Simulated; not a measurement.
# C₅HClF₆O₂Zn: one molecule under many settings

How do the results and run time of C₅HClF₆O₂Zn respond when the settings are drawn wide?

Computed with an electronic-structure code, Gaussian basis. Level: the settings change from run to run.

## Step 1: The geometry

An earlier PBE0-D4 in a triple-zeta def2 set relaxation fixed the geometry.

SMILES `FC(F)(F)C1=CC(C(F)(F)F)=[O+][Zn-]([Cl])[O]1`, 16 atoms, charge 0, spin multiplicity 1.

Atoms are counted from 1 here; the program's logs count them from 0.

Bond lengths: F1–C2 1.330 Å, C2–F3 1.331 Å, C2–F4 1.330 Å, C2–C5 1.539 Å, C5–C6 1.391 Å, C5–O15 1.256 Å, C6–C7 1.391 Å, C6–H16 1.078 Å, C7–C8 1.539 Å, C7–O12 1.256 Å, C8–F9 1.330 Å, C8–F10 1.331 Å, C8–F11 1.330 Å, O12–Zn13 1.943 Å, Zn13–Cl14 2.104 Å, Zn13–O15 1.943 Å. Angles: F1–C2–F3 108.2°, F1–C2–F4 108.5°, F1–C2–C5 109.7°, F3–C2–F4 108.2°, F3–C2–C5 112.4°, F4–C2–C5 109.7°, C2–C5–C6 118.9°, C2–C5–O15 113.0°, C6–C5–O15 128.1°, C5–C6–C7 122.1°, C5–C6–H16 119.0°, C7–C6–H16 119.0°, C6–C7–C8 118.9°, C6–C7–O12 128.1°, C8–C7–O12 113.0°, C7–C8–F9 109.7°, C7–C8–F10 112.4°, C7–C8–F11 109.7° and more.

## Step 2: B3LYP/cc-pVDZ

Options: a grid of angular degree 11, D4 dispersion.

Input file in.yaml:

```yaml
crystal:
  periodic: [false, false, false]
  atoms:
    - {symbol: F, position_ang: [0.191662, 2.940526, -1.788736]}
    - {symbol: C, position_ang: [-0.577096, 2.435065, -0.828901]}
    - {symbol: F, position_ang: [-0.296870, 3.071238, 0.306715]}
    - {symbol: F, position_ang: [-1.848650, 2.674101, -1.135922]}
    - {symbol: C, position_ang: [-0.345285, 0.917423, -0.722203]}
    - {symbol: C, position_ang: [0.101727, 0.389959, 0.484432]}
    - {symbol: C, position_ang: [0.332308, -0.970819, 0.655377]}
    - {symbol: C, position_ang: [0.825947, -1.474370, 2.023231]}
    - {symbol: F, position_ang: [-0.046727, -2.344572, 2.522516]}
    - {symbol: F, position_ang: [0.976893, -0.485930, 2.902426]}
    - {symbol: F, position_ang: [1.997955, -2.085805, 1.880550]}
    - {symbol: O, position_ang: [0.189210, -1.893172, -0.185391]}
    - {symbol: Zn, position_ang: [-0.419104, -1.616846, -2.010255]}
    - {symbol: Cl, position_ang: [-0.756785, -2.918682, -3.627758]}
    - {symbol: O, position_ang: [-0.599990, 0.305216, -1.789203]}
    - {symbol: H, position_ang: [0.274826, 1.056648, 1.313112]}
basis:
  gaussian: {orbitals: cc-pVDZ, final_grid: {core_spheres: 5, valence_spheres: 4, degree: 11}}
hamiltonian: {xc: {name: B3LYP}, dispersion: d4}
```

Launch:

```bash
$ dft run in.yaml --threads 11 --pin off --events-out ev --progress --plain --max-ram 120832MiB --backend cpu
```

Log:

```text
Functional definition: B3LYP
  name "B3LYP"
  cite "Stephens, Devlin, Chabalowski & Frisch, J. Phys. Chem. 98, 11623 (1994) doi:10.1021/j100096a001"
  cite "Becke, Phys. Rev. A 38, 3098 (1988) doi:10.1103/PhysRevA.38.3098"
  cite "Lee, Yang & Parr, Phys. Rev. B 37, 785 (1988) doi:10.1103/PhysRevB.37.785"
  cite "Vosko, Wilk & Nusair, Can. J. Phys. 58, 1200 (1980) doi:10.1139/p80-159"
  parameter a0 = 0.2
  parameter ax = 0.72
  parameter ac = 0.81
  exchange = (1 - a0 - ax)*slater_x + ax*b88_x + a0*exact_x
  correlation = (1 - ac)*vwn_rpa_c + ac*lyp_c
2401 factors; integrals over basis functions are off by at most 9.7e-4 eV
mean field evaluation 1: about -86533.9907 eV, gradient 8.3e1 eV
mean field evaluation 2: about -86519.2672 eV, gradient 1.3e2 eV
mean field evaluation 4: about -86545.0324 eV, gradient 6.4e0 eV
mean field evaluation 8: about -86545.6966 eV, gradient 1.4e0 eV
mean field evaluation 16: about -86545.7006 eV, gradient 1.5e-3 eV
mean field -86545.70058487 eV, -3180.4958337113 hartree, gradient 3.4e-5 eV, S^2 0.000000; 0 other end points of the search recorded, 0 dependent functions left out
reference -86545.70088144 eV, -3180.4958446099 hartree; 74, 74 occupied and 174, 174 virtual orbitals, 2401 factors
Total energy: -86546.54456589 eV, -3180.5268494415 hartree
```

Run time: 2.5 s. Hardware: 11 threads of AMD EPYC 7R13, shared host.

## Step 3: PBE0/def2-SVPD

Set apart from the defaults: D3(BJ) dispersion.

Edit in.yaml of step 2 so:

```diff
@@ -20,3 +20,4 @@
 basis:
-  gaussian: {orbitals: cc-pVDZ, final_grid: {core_spheres: 5, valence_spheres: 4, degree: 11}}
-hamiltonian: {xc: {name: B3LYP}, dispersion: d4}
+  gaussian: {orbitals: def2-SVPD}
+hamiltonian: {xc: {name: PBE0}, dispersion: d3bj}
+output: {forces: true}
```

Launch:

```bash
$ dft run in.yaml --threads 11 --pin off --events-out ev --progress --plain --max-ram 120832MiB --backend cuda --devices 0, --max-vram 75GiB
```

Log (excerpt; [...] marks lines left out):

```text
Functional definition: PBE0
  name "PBE0"
  cite "Adamo & Barone, J. Chem. Phys. 110, 6158 (1999) doi:10.1063/1.478522"
  cite "Perdew, Burke & Ernzerhof, Phys. Rev. Lett. 77, 3865 (1996) doi:10.1103/PhysRevLett.77.3865"
  parent pbe
[...]
3106 factors; their error is unknown
[...]
mean field -86477.42816394 eV, -3177.9868685187 hartree, gradient 4.5e-5 eV, S^2 0.000000; 0 other end points of the search recorded, 0 dependent functions left out
[...]
reference -86477.42822183 eV, -3177.9868706461 hartree; 74, 74 occupied and 279, 279 virtual orbitals, 3106 factors
Total energy: -86477.83810348 eV, -3178.0019335189 hartree
Atom 0 at     0.191662     2.940526    -1.788736 Å, force     0.016554    -0.005193    -0.022701 eV/Å
Atom 1 at    -0.577096     2.435065    -0.828901 Å, force    -0.016082     0.090689    -0.012116 eV/Å
[...]
Atom 6 at     0.332308    -0.970819     0.655377 Å, force     0.075588    -0.208325     0.143040 eV/Å
Atom 7 at     0.825947    -1.474370     2.023231 Å, force     0.029664    -0.036718     0.080868 eV/Å
Atom 8 at    -0.046727    -2.344572     2.522516 Å, force    -0.023529    -0.018415    -0.004238 eV/Å
Atom 9 at     0.976893    -0.485930     2.902426 Å, force    -0.005582     0.036071    -0.002246 eV/Å
Atom 10 at     1.997955    -2.085805     1.880550 Å, force     0.019728    -0.012131    -0.018803 eV/Å
Atom 11 at     0.189210    -1.893172    -0.185391 Å, force    -0.036802    -0.056683    -0.135391 eV/Å
Atom 12 at    -0.419104    -1.616846    -2.010255 Å, force     0.064179     0.245090     0.305595 eV/Å
Atom 13 at    -0.756785    -2.918682    -3.627758 Å, force    -0.067064    -0.258377    -0.321190 eV/Å
Atom 14 at    -0.599990     0.305216    -1.789203 Å, force    -0.012423    -0.122219    -0.086694 eV/Å
Atom 15 at     0.274826     1.056648     1.313112 Å, force     0.047853     0.183657     0.228164 eV/Å
Dipole moment:     0.094559     0.362664     0.450287 e Å
```

It took 2.2 s on 1 × H100 with 11 threads of AMD EPYC 7R13, shared host.

Largest force 0.418 eV/Å, dipole 2.81 D.

## Step 4: wB97/6-31G

Options: high accuracy.

Edit in.yaml of step 3 so:

```diff
@@ -20,4 +20,5 @@
 basis:
-  gaussian: {orbitals: def2-SVPD}
-hamiltonian: {xc: {name: PBE0}, dispersion: d3bj}
+  gaussian: {orbitals: 6-31G}
+hamiltonian: {xc: {name: wB97}}
+accuracy: high
 output: {forces: true}
```

Launch:

```bash
$ dft run in.yaml --threads 11 --pin off --events-out ev --progress --plain --max-ram 120832MiB --backend cpu
```

Log (excerpt; [...] marks lines left out):

```text
Functional definition: wB97
  name "wB97"
  cite "Chai & Head-Gordon, J. Chem. Phys. 128, 084106 (2008) doi:10.1063/1.2834918"
  cite "Becke, J. Chem. Phys. 107, 8554 (1997) doi:10.1063/1.475007"
[...]
  # The coefficients of nought are those of the uniform gas.
[...]
      + integral(e_c_pw_opposite_spin*poly(b97_u_opposite, 1, cos1, cos2, cos3, cos4))
3794 factors; integrals over basis functions are off by at most 4.7e-9 eV
907 factors; integrals over basis functions are off by at most 2.3e-9 eV
[...]
mean field -86524.63977599 eV, -3179.7218632602 hartree, gradient 3.7e-8 eV, S^2 0.000000; 0 other end points of the search recorded, 0 dependent functions left out
[...]
reference -86524.63977481 eV, -3179.7218632171 hartree; 74, 74 occupied and 87, 87 virtual orbitals, 3794 factors
Total energy: -86524.63977481 eV, -3179.7218632171 hartree
[...]
Atom 6 at     0.332308    -0.970819     0.655377 Å, force     0.414034     1.167694     1.793504 eV/Å
Atom 7 at     0.825947    -1.474370     2.023231 Å, force    -0.824327     0.899482    -2.256504 eV/Å
Atom 8 at    -0.046727    -2.344572     2.522516 Å, force    -1.773335    -1.709630     0.897328 eV/Å
Atom 9 at     0.976893    -0.485930     2.902426 Å, force     0.237759     2.048812     1.584354 eV/Å
Atom 10 at     1.997955    -2.085805     1.880550 Å, force     2.302710    -1.193684    -0.383346 eV/Å
Atom 11 at     0.189210    -1.893172    -0.185391 Å, force    -0.423575    -1.227584    -1.856440 eV/Å
Atom 12 at    -0.419104    -1.616846    -2.010255 Å, force     0.101337     0.388367     0.483508 eV/Å
Atom 13 at    -0.756785    -2.918682    -3.627758 Å, force    -0.077229    -0.297449    -0.369772 eV/Å
Atom 14 at    -0.599990     0.305216    -1.789203 Å, force    -0.303030    -1.562400    -1.611203 eV/Å
Atom 15 at     0.274826     1.056648     1.313112 Å, force     0.020511     0.077542     0.096180 eV/Å
Dipole moment:     0.121152     0.464556     0.576829 e Å
```

Run time: 14 s. Hardware: 11 threads of AMD EPYC 7R13, shared host.

Largest force 2.622 eV/Å, dipole 3.60 D.

## Step 5: r2SCAN0/aug-cc-pVDZ

Options: D4 dispersion, high accuracy.

Edit in.yaml of step 4 so:

```diff
@@ -20,4 +20,4 @@
 basis:
-  gaussian: {orbitals: 6-31G}
-hamiltonian: {xc: {name: wB97}}
+  gaussian: {orbitals: aug-cc-pVDZ}
+hamiltonian: {xc: {name: r2SCAN0}, dispersion: d4}
 accuracy: high
```

Launch:

```bash
$ dft run in.yaml --threads 11 --pin off --events-out ev --progress --plain --max-ram 120832MiB --backend cuda --devices 0, --max-vram 75GiB
```

Log (excerpt; [...] marks lines left out):

```text
Functional definition: r2SCAN0
  name "r2SCAN0"
  cite "Bursch, Neugebauer, Ehlert & Grimme, J. Chem. Phys. 156, 134105 (2022) doi:10.1063/5.0086040"
  cite "Furness, Kaplan, Ning, Perdew & Sun, J. Phys. Chem. Lett. 11, 8208 (2020) doi:10.1021/acs.jpclett.0c02405"
  cite "Furness, Kaplan, Ning, Perdew & Sun, J. Phys. Chem. Lett. 11, 9248 (2020) doi:10.1021/acs.jpclett.0c03077"
  parent r2scan
[...]
7915 factors; integrals over basis functions are off by at most 1.2e-8 eV
[...]
mean field -86529.63853965 eV, -3179.9055644367 hartree, gradient 8.0e-9 eV, S^2 0.000000; 0 other end points of the search recorded, 0 dependent functions left out
[...]
reference -86529.63854233 eV, -3179.9055645352 hartree; 74, 74 occupied and 320, 320 virtual orbitals, 7915 factors
Total energy: -86529.80933174 eV, -3179.9118409300 hartree
[...]
Atom 6 at     0.332308    -0.970819     0.655377 Å, force     0.069859    -0.047210     0.192249 eV/Å
Atom 7 at     0.825947    -1.474370     2.023231 Å, force    -0.102788     0.110365    -0.280978 eV/Å
Atom 8 at    -0.046727    -2.344572     2.522516 Å, force    -0.081852    -0.102685     0.049060 eV/Å
Atom 9 at     0.976893    -0.485930     2.902426 Å, force     0.017404     0.105962     0.099023 eV/Å
Atom 10 at     1.997955    -2.085805     1.880550 Å, force     0.115374    -0.076982    -0.013721 eV/Å
Atom 11 at     0.189210    -1.893172    -0.185391 Å, force    -0.059104    -0.108628    -0.228249 eV/Å
Atom 12 at    -0.419104    -1.616846    -2.010255 Å, force     0.025540     0.096702     0.121242 eV/Å
Atom 13 at    -0.756785    -2.918682    -3.627758 Å, force     0.011117     0.043019     0.053297 eV/Å
Atom 14 at    -0.599990     0.305216    -1.789203 Å, force    -0.024541    -0.202965    -0.158666 eV/Å
Atom 15 at     0.274826     1.056648     1.313112 Å, force     0.014447     0.055523     0.068964 eV/Å
Dipole moment:     0.096288     0.369335     0.458577 e Å
```

Wall time 9.5 s (1 × H100 with 11 threads of AMD EPYC 7R13, shared host); peak host memory 2.2 GiB.

Largest force 0.320 eV/Å, dipole 2.87 D.

[end of part 1 of 2]
